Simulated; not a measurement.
**SiGePH (singlet): one geometry, many settings at a displaced geometry (v2)**

Aim: run SiGePH (singlet) at one geometry under a spread of methods and options, and see what each costs and gives.

Program: an electronic-structure code, Gaussian basis. Level of theory: the settings change from run to run. These are calculated values, not measurements.

19 further runs of the same task are left out: 8 that didn't finish, 11 set aside as unsound or not needed. Runs told in other sessions of the task aren't counted.

## 1. The geometry

The geometry is a PBE0/def2-TZVP stationary point (not a proven minimum) with its atoms shifted at random (size 0.100 Å). No spin-orbit coupling is included. The filled d shell of Ge may be among the frozen orbitals whatever the setting's name suggests.

4 atoms, charge 0, spin multiplicity 1.

Atoms are counted from 1 here; the program's logs count them from 0.

Bond lengths: P1–Ge2 2.201 Å, P1–Si3 2.153 Å, P1–H4 1.361 Å, Ge2–Si3 2.578 Å. Angles: Ge2–P1–Si3 72.6°, Ge2–P1–H4 148.4°, Si3–P1–H4 138.5°, P1–Ge2–Si3 52.8°, P1–Si3–Ge2 54.6°.

## 2. CISD/cc-pVDZ

Input file in.yaml:

```yaml
crystal:
  periodic: [false, false, false]
  atoms:
    - {symbol: P, position_ang: [0.108964, 1.039604, 0.931330]}
    - {symbol: Ge, position_ang: [-0.055910, -0.065730, -0.965347]}
    - {symbol: Si, position_ang: [0.020710, -1.056733, 1.412936]}
    - {symbol: H, position_ang: [0.103819, 2.235273, 1.580459]}
basis:
  gaussian: {orbitals: cc-pVDZ}
hamiltonian: {pseudopotentials: {relativity: scalar}}
correlation: {active_space: {ras: {orbitals: [7, 0, 37], electrons: 14, max_holes: 2, max_particles: 2}, fixed_orbitals: true}}
```

Run with:

```bash
$ dft run in.yaml --threads 1 --pin off --events-out ev --progress --plain --max-ram 2393MiB
```

Output:

```text
Functional definition: HF
  name "HF"
  cite "Fock, Z. Phys. 61, 126 (1930) doi:10.1007/BF01340294"
  parent pbe
  exchange = exact_x
  correlation = 0
749 factors; integrals over basis functions are off by at most 1.2e-3 eV
mean field evaluation 1: about -74121.0863 eV, gradient 9.5e0 eV
mean field evaluation 2: about -74121.0933 eV, gradient 9.5e0 eV
mean field evaluation 4: about -74121.6786 eV, gradient 1.8e0 eV
mean field evaluation 8: about -74121.6999 eV, gradient 5.7e-4 eV
mean field -74121.69991047 eV, -2723.9222302171 hartree, gradient 2.9e-6 eV, S^2 0.000000; 0 other end points of the search recorded, 0 dependent functions left out
reference -74121.69991047 eV, -2723.9222302171 hartree; 31, 31 occupied and 37, 37 virtual orbitals, 749 factors
state -74129.05908665 eV, -2724.1926749534 hartree
Total energy: -74129.05908665 eV, -2724.1926749534 hartree
Relativity: scalar
```

Wall time 4.6 s (1 thread of Arm Neoverse N1, shared host).

From the report: 95,572 determinants.

## 3. CCSD/cc-pVDZ

Changes to in.yaml since step 2:

```diff
@@ -9,3 +9,5 @@
   gaussian: {orbitals: cc-pVDZ}
-hamiltonian: {pseudopotentials: {relativity: scalar}}
-correlation: {active_space: {ras: {orbitals: [7, 0, 37], electrons: 14, max_holes: 2, max_particles: 2}, fixed_orbitals: true}}
+magnetization: {spin_polarized: false}
+hamiltonian: {xc: {name: r2SCAN}}
+correlation: {method: ccsd, electrons: outside_noble_gas}
+scf: {omitted_lower_state_checks: [cluster_reference]}
```

Launched as before.

Output:

```text
Functional definition: r2SCAN
  name "r2SCAN"
  cite "Furness, Kaplan, Ning, Perdew & Sun, J. Phys. Chem. Lett. 11, 8208 (2020) doi:10.1021/acs.jpclett.0c02405"
  cite "Furness, Kaplan, Ning, Perdew & Sun, J. Phys. Chem. Lett. 11, 9248 (2020) doi:10.1021/acs.jpclett.0c03077"
  parent r2scan
  parameter k0 = 0.174
  parameter k1 = 0.065
  parameter a1 = 4.9479
  exchange = r2scan_x(k0 = k0, k1 = k1, a1 = a1)
  correlation = r2scan_c
these checks for a lower state are left out or cut short: cluster_reference
749 factors; integrals over basis functions are off by at most 1.2e-3 eV
mean field evaluation 1: about -73695.9138 eV, gradient 1.6e1 eV
mean field evaluation 2: about -73695.9117 eV, gradient 1.6e1 eV
mean field evaluation 4: about -73696.4380 eV, gradient 9.4e0 eV
mean field evaluation 8: about -73696.8270 eV, gradient 2.5e-1 eV
mean field evaluation 16: about -73696.8273 eV, gradient 1.4e-5 eV
mean field -73696.82726507 eV, -2708.3084484875 hartree, gradient 3.7e-6 eV, S^2 0.000000; 0 other end points of the search recorded, 0 dependent functions left out
24 core orbitals not correlated: weight in the atoms' cores, before any rotation towards them, 0.999 or more for the frozen orbitals, at most 0.000 for the correlated occupied ones
reference -73620.59489977 eV, -2705.5069607351 hartree; 7, 7 occupied and 37, 37 virtual orbitals, 749 factors
second order -8.07107491 eV of doubles, -0.31842197 eV of singles
cycle   1  -8.43520008 eV  change   -5.2e-2 eV  update   1.0e-1
cycle   2  -8.75025971 eV  change   -3.2e-1 eV  update   3.7e-2
cycle   3  -8.84498711 eV  change   -9.5e-2 eV  update   1.4e-2
cycle   4  -8.84511782 eV  change   -1.3e-4 eV  update   3.6e-3
cycle   5  -8.84662377 eV  change   -1.5e-3 eV  update   1.4e-3
cycle   6  -8.84660884 eV  change    1.5e-5 eV  update   4.3e-4
cycle   7  -8.84661021 eV  change   -1.4e-6 eV  update   1.8e-4
cycle   8  -8.84667811 eV  change   -6.8e-5 eV  update   7.0e-5
cycle   9  -8.84667866 eV  change   -5.5e-7 eV  update   2.8e-5
cycle  10  -8.84666950 eV  change    9.2e-6 eV  update   1.2e-5
Total energy: -73629.44156927 eV, -2705.8320698428 hartree
Checks for a lower state left out: cluster_reference
```

Wall time 12 s (1 thread of Arm Neoverse N1, shared host).

From the report: correlation -8.8467 eV; T1 0.016; largest double amplitude 0.09. The orbitals are Kohn-Sham ones, so correlation energy and T1 don't compare with those on Hartree-Fock orbitals.

## 4. MP2 on RHF/cc-pVDZ

Changes to in.yaml since step 3:

```diff
@@ -10,4 +10,3 @@
 magnetization: {spin_polarized: false}
-hamiltonian: {xc: {name: r2SCAN}}
-correlation: {method: ccsd, electrons: outside_noble_gas}
-scf: {omitted_lower_state_checks: [cluster_reference]}
+correlation: {method: mp2, electrons: outside_noble_gas}
+output: {forces: true}
```

Same command.

Output:

```text
Functional definition: HF
  name "HF"
  cite "Fock, Z. Phys. 61, 126 (1930) doi:10.1007/BF01340294"
  parent pbe
  exchange = exact_x
  correlation = 0
749 factors; integrals over basis functions are off by at most 1.2e-3 eV
mean field evaluation 1: about -73620.7025 eV, gradient 9.5e0 eV
mean field evaluation 2: about -73620.7098 eV, gradient 9.5e0 eV
mean field evaluation 4: about -73621.3000 eV, gradient 1.8e0 eV
mean field evaluation 8: about -73621.3200 eV, gradient 5.6e-4 eV
mean field -73621.31996742 eV, -2705.5336064797 hartree, gradient 2.9e-6 eV, S^2 0.000000; 0 other end points of the search recorded, 0 dependent functions left out
24 core orbitals not correlated: weight in the atoms' cores, before any rotation towards them, 1.000 or more for the frozen orbitals, at most 0.000 for the correlated occupied ones
reference -73621.31996742 eV, -2705.5336064797 hartree; 7, 7 occupied and 37, 37 virtual orbitals, 749 factors
second order -7.52022136 eV of doubles, -0.00000000 eV of singles
the calculation of the forces begins
Total energy: -73628.84018878 eV, -2705.8099695173 hartree
Atom 0 at     0.108964     1.039604     0.931330 Å, force    -0.018258    -0.896732    -0.086755 eV/Å
Atom 1 at    -0.055910    -0.065730    -0.965347 Å, force    -0.037094    -0.284576    -0.718146 eV/Å
Atom 2 at     0.020710    -1.056733     1.412936 Å, force     0.014312    -0.231347     0.124805 eV/Å
Atom 3 at     0.103819     2.235273     1.580459 Å, force     0.041040     1.412656     0.680096 eV/Å
Dipole moment:     0.001379     0.232660     0.037040 e Å
```

Wall time 4.6 s (1 thread of Arm Neoverse N1, shared host).

## 5. CISD/def2-mTZVP

Changes to in.yaml since step 4:

```diff
@@ -8,5 +8,4 @@
 basis:
-  gaussian: {orbitals: cc-pVDZ}
-magnetization: {spin_polarized: false}
-correlation: {method: mp2, electrons: outside_noble_gas}
+  gaussian: {orbitals: def2-mTZVP}
+correlation: {active_space: {ras: {orbitals: [7, 0, 52], electrons: 14, max_holes: 2, max_particles: 2}, fixed_orbitals: true}}
 output: {forces: true}
```

Same command.

Output:

```text
Functional definition: HF
  name "HF"
  cite "Fock, Z. Phys. 61, 126 (1930) doi:10.1007/BF01340294"
  parent pbe
  exchange = exact_x
  correlation = 0
729 factors; integrals over basis functions are off by at most 9.4e-4 eV
mean field evaluation 1: about -73621.2438 eV, gradient 1.1e1 eV
mean field evaluation 2: about -73621.2465 eV, gradient 1.1e1 eV
mean field evaluation 4: about -73621.9059 eV, gradient 2.4e0 eV
mean field evaluation 8: about -73621.9377 eV, gradient 2.8e-2 eV
mean field -73621.93765473 eV, -2705.5563060697 hartree, gradient 2.0e-6 eV, S^2 0.000000; 0 other end points of the search recorded, 0 dependent functions left out
reference -73621.93765473 eV, -2705.5563060697 hartree; 31, 31 occupied and 52, 52 virtual orbitals, 729 factors
state -73628.97813258 eV, -2705.8150388583 hartree
the calculation of the forces begins
Total energy: -73628.97813258 eV, -2705.8150388583 hartree
Atom 0 at     0.108964     1.039604     0.931330 Å, force    -0.020946    -1.298498    -0.140349 eV/Å
Atom 1 at    -0.055910    -0.065730    -0.965347 Å, force    -0.017421    -0.167588    -0.281036 eV/Å
Atom 2 at     0.020710    -1.056733     1.412936 Å, force     0.021619     0.314352    -0.122236 eV/Å
Atom 3 at     0.103819     2.235273     1.580459 Å, force     0.016749     1.151734     0.543621 eV/Å
Dipole moment:    -0.007291     0.159970     0.062013 e Å
```

Run time: 23 s. Hardware: 1 thread of Arm Neoverse N1, shared host; peak memory 0.58 GiB.

From the report: 188,917 determinants.

## 6. All runs side by side

Where basis and cores are those of an earlier RCCSDT(Q)/cc-pVDZ run (-73630.3012 eV), and the records show the same count of frozen orbitals and kind of state, the miss against it is given; a blank cell means that this couldn't be shown.

| level | correlated | functions | energy (eV) | from RCCSDT(Q) (meV) | time |
| --- | --- | --- | --- | --- | --- |
| CISD/cc-pVDZ (relativity set) | outside noble gas | 68 | -74129.0591 |  | 4.6 s |
| CCSD/cc-pVDZ (on r2SCAN orbitals) | outside noble gas | 68 | -73629.4416 | 859.6 | 12 s |
| MP2 on RHF/cc-pVDZ | outside noble gas | 68 | -73628.8402 | 1461.0 | 4.6 s |
| CISD/def2-mTZVP | outside noble gas | 83 | -73628.9781 |  | 23 s |

## 7. Summary of results

```
quantity                                 value
    runs                                     4
quickest  CISD/cc-pVDZ (relativity set), 4.6 s
 slowest                 CISD/def2-mTZVP, 23 s
```

In words: Total energies in different bases, with other cores or another treatment of relativity can't be set against each other. «valence» and «outside noble gas» are the program's key words; the logs give how many orbitals each freezes, and for Ga to Kr the 3d shell needn't follow the word's plain sense. CISD/def2-mTZVP took 5 times as long as CISD/cc-pVDZ (relativity set); the jobs differ in more than the method. Among the correlated runs with a miss given, it spans +860 to +1461 meV. Cores frozen from Kohn-Sham orbitals shift the total energy.
